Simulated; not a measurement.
# CuClO (singlet): PBE, r2SCAN, PBE0, B3LYP, BHLYP, wB97M-V, B2PLYP, RKS PBE0, RPA-PBE over displaced geometries, def2-SVP, part 2 of 3

Gaussian basis; def2-SVP, all electrons in the functionals, frozen cores in the correlation of double hybrids and RPA.

## (10) PBE0, displaced geometry v2

in.yaml reads:

```yaml
crystal:
  periodic: [false, false, false]
  atoms:
    - {symbol: Cu, position_ang: [0.084376, 0.005225, -0.127836]}
    - {symbol: O, position_ang: [-0.080498, 0.013599, -1.796442]}
    - {symbol: Cl, position_ang: [-0.003878, -0.018825, 1.924278]}
basis:
  gaussian: {orbitals: def2-SVP}
magnetization: {spin_polarized: true, initial_magnetization: 0}
hamiltonian: {xc: {name: PBE0}}
output: {forces: true, orbitals: {seedname: orbitals}}
```

The run is started by

```bash
$ dft run in.yaml --threads 1 --pin off --events-out ev --progress --plain --max-ram 2393MiB
```

The program printed:

```text
Functional definition: PBE0
  name "PBE0"
  cite "Adamo & Barone, J. Chem. Phys. 110, 6158 (1999) doi:10.1063/1.478522"
  cite "Perdew, Burke & Ernzerhof, Phys. Rev. Lett. 77, 3865 (1996) doi:10.1103/PhysRevLett.77.3865"
  parent pbe
  parameter a = 0.25
  parameter kappa = 0.804
  parameter beta = 0.06672455060314922
  exchange = (1 - a)*pbe_x(kappa = kappa, mu = beta*pi^2/3) + a*exact_x
  correlation = pbe_c(beta = beta)
634 factors; integrals over basis functions are off by at most 1.1e-3 eV
mean field evaluation 1: about -59164.1020 eV, gradient 5.7e1 eV
mean field evaluation 2: about -58977.9378 eV, gradient 1.4e2 eV
mean field evaluation 4: about -59173.3005 eV, gradient 4.8e1 eV
mean field evaluation 8: about -59182.3614 eV, gradient 3.9e-1 eV
mean field evaluation 16: about -59182.4663 eV, gradient 3.2e-2 eV
mean field evaluation 32: about -59182.6397 eV, gradient 1.4e0 eV
mean field evaluation 64: about -59183.6365 eV, gradient 3.1e-2 eV
mean field evaluation 96: about -59183.6227 eV, gradient 5.1e-1 eV
mean field evaluation 128: about -59183.6319 eV, gradient 6.7e-1 eV
mean field evaluation 160: about -59176.3845 eV, gradient 2.3e1 eV
mean field evaluation 192: about -59183.1853 eV, gradient 6.4e-1 eV
mean field evaluation 224: about -59183.6349 eV, gradient 1.4e-2 eV
mean field evaluation 256: about -59183.5944 eV, gradient 6.4e-1 eV
mean field -59183.63650710 eV, -2174.9585255261 hartree, gradient 1.5e-9 eV, S^2 1.006492; 13 other end points of the search recorded, 0 dependent functions left out
the calculation of the forces begins
reference -59183.63655867 eV, -2174.9585274216 hartree; 27, 27 occupied and 36, 36 virtual orbitals, 634 factors
Total energy: -59183.63655867 eV, -2174.9585274216 hartree
Atom 0 at     0.084376     0.005225    -0.127836 Å, force     0.039109    -0.007601     0.975412 eV/Å
Atom 1 at    -0.080498     0.013599    -1.796442 Å, force    -0.072518     0.009657    -1.350549 eV/Å
Atom 2 at    -0.003878    -0.018825     1.924278 Å, force     0.033409    -0.002055     0.375137 eV/Å
Dipole moment:     0.080416     0.005256    -0.150326 e Å
```

It took 76 s on 1 thread of AMD EPYC 7R43, shared host.

From the report: ⟨S²⟩ of the determinant 1.006 (pure singlet: 0.00). The determinant of PBE0 (⟨S²⟩ 1.01) is far from a pure spin state, so its energy mixes those of several spin states; that is harmless only where they are near-degenerate.

From charge 0, singlet: +9.5 meV.

## (11) B3LYP, charge 0, singlet

in.yaml reads:

```yaml
crystal:
  periodic: [false, false, false]
  atoms:
    - {symbol: Cu, position_ang: [0.000000, 0.000000, -0.122833]}
    - {symbol: O, position_ang: [0.000000, 0.000000, -1.803033]}
    - {symbol: Cl, position_ang: [0.000000, 0.000000, 1.925867]}
basis:
  gaussian: {orbitals: def2-SVP}
magnetization: {spin_polarized: true, initial_magnetization: 0}
hamiltonian: {xc: {name: B3LYP}}
```

The command is unchanged.

The program printed (excerpt; [...] marks lines left out):

```text
Functional definition: B3LYP
  name "B3LYP"
  cite "Stephens, Devlin, Chabalowski & Frisch, J. Phys. Chem. 98, 11623 (1994) doi:10.1021/j100096a001"
  cite "Becke, Phys. Rev. A 38, 3098 (1988) doi:10.1103/PhysRevA.38.3098"
  cite "Lee, Yang & Parr, Phys. Rev. B 37, 785 (1988) doi:10.1103/PhysRevB.37.785"
  cite "Vosko, Wilk & Nusair, Can. J. Phys. 58, 1200 (1980) doi:10.1139/p80-159"
[...]
634 factors; integrals over basis functions are off by at most 1.1e-3 eV
[...]
mean field -59198.29493511 eV, -2175.4972128197 hartree, gradient 1.3e-6 eV, S^2 1.006273; 15 other end points of the search recorded, 0 dependent functions left out
reference -59198.29518575 eV, -2175.4972220306 hartree; 27, 27 occupied and 36, 36 virtual orbitals, 634 factors
Total energy: -59198.29518575 eV, -2175.4972220306 hartree
```

Wall time 31 s (1 thread of AMD EPYC 7R43, shared host).

From the report: ⟨S²⟩ of the determinant 1.006 (pure singlet: 0.00). The determinant of B3LYP (⟨S²⟩ 1.01) is far from a pure spin state, so its energy mixes those of several spin states; that is harmless only where they are near-degenerate.

## (12) B3LYP, displaced geometry v1

in.yaml reads:

```yaml
crystal:
  periodic: [false, false, false]
  atoms:
    - {symbol: Cu, position_ang: [-0.015433, -0.009008, -0.101194]}
    - {symbol: O, position_ang: [-0.016266, -0.025151, -1.792547]}
    - {symbol: Cl, position_ang: [0.031698, 0.034159, 1.893740]}
basis:
  gaussian: {orbitals: def2-SVP}
magnetization: {spin_polarized: true, initial_magnetization: 0}
hamiltonian: {xc: {name: B3LYP}}
```

The command is unchanged.

The program printed (excerpt; [...] marks lines left out):

```text
Functional definition: B3LYP
  name "B3LYP"
  cite "Stephens, Devlin, Chabalowski & Frisch, J. Phys. Chem. 98, 11623 (1994) doi:10.1021/j100096a001"
  cite "Becke, Phys. Rev. A 38, 3098 (1988) doi:10.1103/PhysRevA.38.3098"
  cite "Lee, Yang & Parr, Phys. Rev. B 37, 785 (1988) doi:10.1103/PhysRevB.37.785"
  cite "Vosko, Wilk & Nusair, Can. J. Phys. 58, 1200 (1980) doi:10.1139/p80-159"
[...]
634 factors; integrals over basis functions are off by at most 1.1e-3 eV
[...]
mean field -59198.24506293 eV, -2175.4953800510 hartree, gradient 7.9e-6 eV, S^2 1.006215; 15 other end points of the search recorded, 0 dependent functions left out
reference -59198.24531329 eV, -2175.4953892515 hartree; 27, 27 occupied and 36, 36 virtual orbitals, 634 factors
Total energy: -59198.24531329 eV, -2175.4953892515 hartree
```

Run time: 1.8 min. Hardware: 1 thread of AMD EPYC 7R43, shared host; peak memory 0.25 GiB.

From the report: ⟨S²⟩ of the determinant 1.006 (pure singlet: 0.00). The determinant of B3LYP (⟨S²⟩ 1.01) is far from a pure spin state, so its energy mixes those of several spin states; that is harmless only where they are near-degenerate.

From charge 0, singlet: +49.9 meV.

## (13) B3LYP, displaced geometry v2

in.yaml reads:

```yaml
crystal:
  periodic: [false, false, false]
  atoms:
    - {symbol: Cu, position_ang: [0.084376, 0.005225, -0.127836]}
    - {symbol: O, position_ang: [-0.080498, 0.013599, -1.796442]}
    - {symbol: Cl, position_ang: [-0.003878, -0.018825, 1.924278]}
basis:
  gaussian: {orbitals: def2-SVP}
magnetization: {spin_polarized: true, initial_magnetization: 0}
hamiltonian: {xc: {name: B3LYP}}
```

The command is unchanged.

The program printed (excerpt; [...] marks lines left out):

```text
Functional definition: B3LYP
  name "B3LYP"
  cite "Stephens, Devlin, Chabalowski & Frisch, J. Phys. Chem. 98, 11623 (1994) doi:10.1021/j100096a001"
  cite "Becke, Phys. Rev. A 38, 3098 (1988) doi:10.1103/PhysRevA.38.3098"
  cite "Lee, Yang & Parr, Phys. Rev. B 37, 785 (1988) doi:10.1103/PhysRevB.37.785"
  cite "Vosko, Wilk & Nusair, Can. J. Phys. 58, 1200 (1980) doi:10.1139/p80-159"
[...]
634 factors; integrals over basis functions are off by at most 1.1e-3 eV
[...]
mean field -59198.28387475 eV, -2175.4968063591 hartree, gradient 4.6e-6 eV, S^2 1.006158; 14 other end points of the search recorded, 0 dependent functions left out
reference -59198.28412552 eV, -2175.4968155748 hartree; 27, 27 occupied and 36, 36 virtual orbitals, 634 factors
Total energy: -59198.28412552 eV, -2175.4968155748 hartree
```

Wall time 53 s (1 thread of AMD EPYC 7R43, shared host).

From the report: ⟨S²⟩ of the determinant 1.006 (pure singlet: 0.00). The determinant of B3LYP (⟨S²⟩ 1.01) is far from a pure spin state, so its energy mixes those of several spin states; that is harmless only where they are near-degenerate.

From charge 0, singlet: +11.1 meV.

## (14) BHLYP, charge 0, singlet

in.yaml reads:

```yaml
crystal:
  periodic: [false, false, false]
  atoms:
    - {symbol: Cu, position_ang: [0.000000, 0.000000, -0.122833]}
    - {symbol: O, position_ang: [0.000000, 0.000000, -1.803033]}
    - {symbol: Cl, position_ang: [0.000000, 0.000000, 1.925867]}
basis:
  gaussian: {orbitals: def2-SVP}
magnetization: {spin_polarized: true, initial_magnetization: 0}
hamiltonian: {xc: {name: BHLYP}}
```

Launched as before.

The program printed (excerpt; [...] marks lines left out):

```text
Functional definition: BHLYP
  name "BHLYP"
  cite "Becke, J. Chem. Phys. 98, 1372 (1993) doi:10.1063/1.464304"
  cite "Becke, Phys. Rev. A 38, 3098 (1988) doi:10.1103/PhysRevA.38.3098"
  cite "Lee, Yang & Parr, Phys. Rev. B 37, 785 (1988) doi:10.1103/PhysRevB.37.785"
[...]
634 factors; integrals over basis functions are off by at most 1.1e-3 eV
[...]
mean field -59193.89646756 eV, -2175.3355721186 hartree, gradient 5.4e-6 eV, S^2 1.007594; 16 other end points of the search recorded, 0 dependent functions left out
reference -59193.89663683 eV, -2175.3355783392 hartree; 27, 27 occupied and 36, 36 virtual orbitals, 634 factors
Total energy: -59193.89663683 eV, -2175.3355783392 hartree
```

Wall time 50 s (1 thread of AMD EPYC 7R43, shared host).

From the report: ⟨S²⟩ of the determinant 1.008 (pure singlet: 0.00). The determinant of BHLYP (⟨S²⟩ 1.01) is far from a pure spin state, so its energy mixes those of several spin states; that is harmless only where they are near-degenerate.

## (15) BHLYP, displaced geometry v1

in.yaml reads:

```yaml
crystal:
  periodic: [false, false, false]
  atoms:
    - {symbol: Cu, position_ang: [-0.015433, -0.009008, -0.101194]}
    - {symbol: O, position_ang: [-0.016266, -0.025151, -1.792547]}
    - {symbol: Cl, position_ang: [0.031698, 0.034159, 1.893740]}
basis:
  gaussian: {orbitals: def2-SVP}
magnetization: {spin_polarized: true, initial_magnetization: 0}
hamiltonian: {xc: {name: BHLYP}}
```

The command is unchanged.

The program printed (excerpt; [...] marks lines left out):

```text
Functional definition: BHLYP
  name "BHLYP"
  cite "Becke, J. Chem. Phys. 98, 1372 (1993) doi:10.1063/1.464304"
  cite "Becke, Phys. Rev. A 38, 3098 (1988) doi:10.1103/PhysRevA.38.3098"
  cite "Lee, Yang & Parr, Phys. Rev. B 37, 785 (1988) doi:10.1103/PhysRevB.37.785"
[...]
634 factors; integrals over basis functions are off by at most 1.1e-3 eV
[...]
mean field -59193.85331605 eV, -2175.3339863301 hartree, gradient 1.6e-6 eV, S^2 1.007928; 13 other end points of the search recorded, 0 dependent functions left out
reference -59193.85348681 eV, -2175.3339926052 hartree; 27, 27 occupied and 36, 36 virtual orbitals, 634 factors
Total energy: -59193.85348681 eV, -2175.3339926052 hartree
```

Run time: 2.2 min. Hardware: 1 thread of AMD EPYC 7R43, shared host.

From the report: ⟨S²⟩ of the determinant 1.008 (pure singlet: 0.00). The determinant of BHLYP (⟨S²⟩ 1.01) is far from a pure spin state, so its energy mixes those of several spin states; that is harmless only where they are near-degenerate.

From charge 0, singlet: +43.2 meV.

## (16) wB97M-V, charge 0, singlet

in.yaml reads:

```yaml
crystal:
  periodic: [false, false, false]
  atoms:
    - {symbol: Cu, position_ang: [0.000000, 0.000000, -0.122833]}
    - {symbol: O, position_ang: [0.000000, 0.000000, -1.803033]}
    - {symbol: Cl, position_ang: [0.000000, 0.000000, 1.925867]}
basis:
  gaussian: {orbitals: def2-SVP}
magnetization: {spin_polarized: true, initial_magnetization: 0}
hamiltonian: {xc: {name: wB97M-V}}
output: {orbitals: {seedname: orbitals}}
```

Same command.

The program printed (excerpt; [...] marks lines left out):

```text
Functional definition: wB97M-V
  name "wB97M-V"
  cite "Mardirossian & Head-Gordon, J. Chem. Phys. 144, 214110 (2016) doi:10.1063/1.4952647"
  cite "Becke, J. Chem. Phys. 107, 8554 (1997) doi:10.1063/1.475007"
  cite "Vydrov & Van Voorhis, J. Chem. Phys. 133, 244103 (2010) doi:10.1063/1.3521275"
  # Of w^i u^j: cxij and so on, Table III.
[...]
  gx(w, u) = 1 - cx + cx01*u + cx10*w
[...]
634 factors; integrals over basis functions are off by at most 1.1e-3 eV
106 factors; integrals over basis functions are off by at most 2.1e-4 eV
[...]
mean field -59192.72951815 eV, -2175.2926875187 hartree, gradient 4.6e-6 eV, S^2 1.005578; 17 other end points of the search recorded, 0 dependent functions left out
reference -59192.72958440 eV, -2175.2926899535 hartree; 27, 27 occupied and 36, 36 virtual orbitals, 634 factors
Total energy: -59192.72958440 eV, -2175.2926899535 hartree
```

It took 2.4 min on 1 thread of AMD EPYC 7R43, shared host; peak memory 0.34 GiB.

From the report: ⟨S²⟩ of the determinant 1.006 (pure singlet: 0.00). The determinant of wB97M-V (⟨S²⟩ 1.01) is far from a pure spin state, so its energy mixes those of several spin states; that is harmless only where they are near-degenerate.

## (17) wB97M-V, displaced geometry v2

in.yaml reads:

```yaml
crystal:
  periodic: [false, false, false]
  atoms:
    - {symbol: Cu, position_ang: [0.084376, 0.005225, -0.127836]}
    - {symbol: O, position_ang: [-0.080498, 0.013599, -1.796442]}
    - {symbol: Cl, position_ang: [-0.003878, -0.018825, 1.924278]}
basis:
  gaussian: {orbitals: def2-SVP}
magnetization: {spin_polarized: true, initial_magnetization: 0}
hamiltonian: {xc: {name: wB97M-V}}
output: {forces: true, orbitals: {seedname: orbitals}}
```

Same command.

The program printed:

```text
Functional definition: wB97M-V
  name "wB97M-V"
  cite "Mardirossian & Head-Gordon, J. Chem. Phys. 144, 214110 (2016) doi:10.1063/1.4952647"
  cite "Becke, J. Chem. Phys. 107, 8554 (1997) doi:10.1063/1.475007"
  cite "Vydrov & Van Voorhis, J. Chem. Phys. 133, 244103 (2010) doi:10.1063/1.3521275"
  # Of w^i u^j: cxij and so on, Table III.
  parameter omega = 0.3/bohr
  parameter cx = 0.15
  parameter cx01 = 1.007
  parameter cx10 = 0.259
  parameter css00 = 0.443
  parameter css04 = -1.437
  parameter css10 = -4.535
  parameter css20 = -3.390
  parameter css43 = 4.278
  parameter cos00 = 1.000
  parameter cos10 = 1.358
  parameter cos20 = 2.924
  parameter cos21 = -8.812
  parameter cos60 = -1.390
  parameter cos61 = 9.142
  parameter b = 6.0
  parameter c = 0.01
  gx(w, u) = 1 - cx + cx01*u + cx10*w
  gss(w, u) = css00 + css04*u^4 + css10*w + css20*w^2 + css43*w^4*u^3
  gos(w, u) = cos00 + cos10*w + (cos20 + cos21*u)*w^2 + (cos60 + cos61*u)*w^6
  exchange = spin_sum(e_x_unif_sr(omega)*gx(b97_w, b97_u_x)) + cx*exact_x_sr(omega) + exact_x_lr(omega)
  correlation = spin_sum(e_c_pw_mod_same_spin*gss(b97_w, b97_u_same))
      + integral(e_c_pw_mod_opposite_spin*gos(b97_w_opposite, b97_u_opposite)) + vv10(b, c)
634 factors; integrals over basis functions are off by at most 1.1e-3 eV
106 factors; integrals over basis functions are off by at most 2.2e-4 eV
mean field evaluation 1: about -59183.2403 eV, gradient 4.0e1 eV
mean field evaluation 2: about -59164.4550 eV, gradient 7.7e1 eV
mean field evaluation 4: about -59190.7411 eV, gradient 1.6e1 eV
mean field evaluation 8: about -59191.7183 eV, gradient 2.8e-1 eV
mean field evaluation 16: about -59191.7208 eV, gradient 2.3e-2 eV
mean field evaluation 32: about -59191.8973 eV, gradient 1.5e0 eV
mean field evaluation 64: about -59192.7228 eV, gradient 1.4e-3 eV
mean field evaluation 96: about -59192.7210 eV, gradient 2.2e-1 eV
mean field evaluation 128: about -59178.7579 eV, gradient 2.1e1 eV
mean field evaluation 160: about -59192.7228 eV, gradient 8.6e-3 eV
mean field evaluation 192: about -59192.7182 eV, gradient 1.8e-1 eV
mean field evaluation 224: about -59192.7228 eV, gradient 9.7e-6 eV
mean field evaluation 256: about -59192.3948 eV, gradient 1.4e0 eV
mean field evaluation 288: about -59192.7192 eV, gradient 3.2e-2 eV
mean field -59192.72277452 eV, -2175.2924396949 hartree, gradient 2.0e-9 eV, S^2 1.005510; 12 other end points of the search recorded, 0 dependent functions left out
the calculation of the forces begins
reference -59192.72284133 eV, -2175.2924421504 hartree; 27, 27 occupied and 36, 36 virtual orbitals, 634 factors
Total energy: -59192.72284133 eV, -2175.2924421504 hartree
Atom 0 at     0.084376     0.005225    -0.127836 Å, force     0.105169    -0.006176     1.150452 eV/Å
Atom 1 at    -0.080498     0.013599    -1.796442 Å, force    -0.116502     0.009177    -1.515549 eV/Å
Atom 2 at    -0.003878    -0.018825     1.924278 Å, force     0.011333    -0.003001     0.365097 eV/Å
Dipole moment:     0.085640     0.005708    -0.171496 e Å
```

Run time: 4.4 min. Hardware: 1 thread of AMD EPYC 7R43, shared host; peak memory 0.34 GiB.

From the report: ⟨S²⟩ of the determinant 1.006 (pure singlet: 0.00). The determinant of wB97M-V (⟨S²⟩ 1.01) is far from a pure spin state, so its energy mixes those of several spin states; that is harmless only where they are near-degenerate.

From charge 0, singlet: +6.7 meV.

## (18) B2PLYP, charge 0, singlet

in.yaml reads:

```yaml
crystal:
  periodic: [false, false, false]
  atoms:
    - {symbol: Cu, position_ang: [0.000000, 0.000000, -0.122833]}
    - {symbol: O, position_ang: [0.000000, 0.000000, -1.803033]}
    - {symbol: Cl, position_ang: [0.000000, 0.000000, 1.925867]}
basis:
  gaussian: {orbitals: def2-SVP}
magnetization: {spin_polarized: true, initial_magnetization: 0}
hamiltonian: {xc: {name: B2PLYP}}
correlation: {electrons: outside_noble_gas}
```

Launched as before.

The program printed (excerpt; [...] marks lines left out):

```text
Functional definition: B2PLYP
  name "B2PLYP"
  cite "Grimme, J. Chem. Phys. 124, 034108 (2006) doi:10.1063/1.2148954"
  cite "Becke, Phys. Rev. A 38, 3098 (1988) doi:10.1103/PhysRevA.38.3098"
  cite "Lee, Yang & Parr, Phys. Rev. B 37, 785 (1988) doi:10.1103/PhysRevB.37.785"
[...]
634 factors; integrals over basis functions are off by at most 1.1e-3 eV
[...]
mean field -59176.22014699 eV, -2174.6859793193 hartree, gradient 2.8e-9 eV, S^2 1.011353; 21 other end points of the search recorded, 0 dependent functions left out
15 core orbitals not correlated: weight in the atoms' cores, before any rotation towards them, 1.000 or more for the frozen orbitals, at most 0.000 for the correlated occupied ones
reference -59176.22030021 eV, -2174.6859849501 hartree; 12, 12 occupied and 36, 36 virtual orbitals, 634 factors
second order -17.32257316 eV of doubles, -0.00000000 eV of singles
Total energy: -59180.89739497 eV, -2174.8578650120 hartree
```

It took 1.7 min on 1 thread of AMD EPYC 7R43, shared host.

From the report: ⟨S²⟩ of the determinant 1.011 (pure singlet: 0.00). The determinant of B2PLYP (⟨S²⟩ 1.01) is far from a pure spin state, so its energy mixes those of several spin states; that is harmless only where they are near-degenerate.

(Continued in part 3 of 3.)
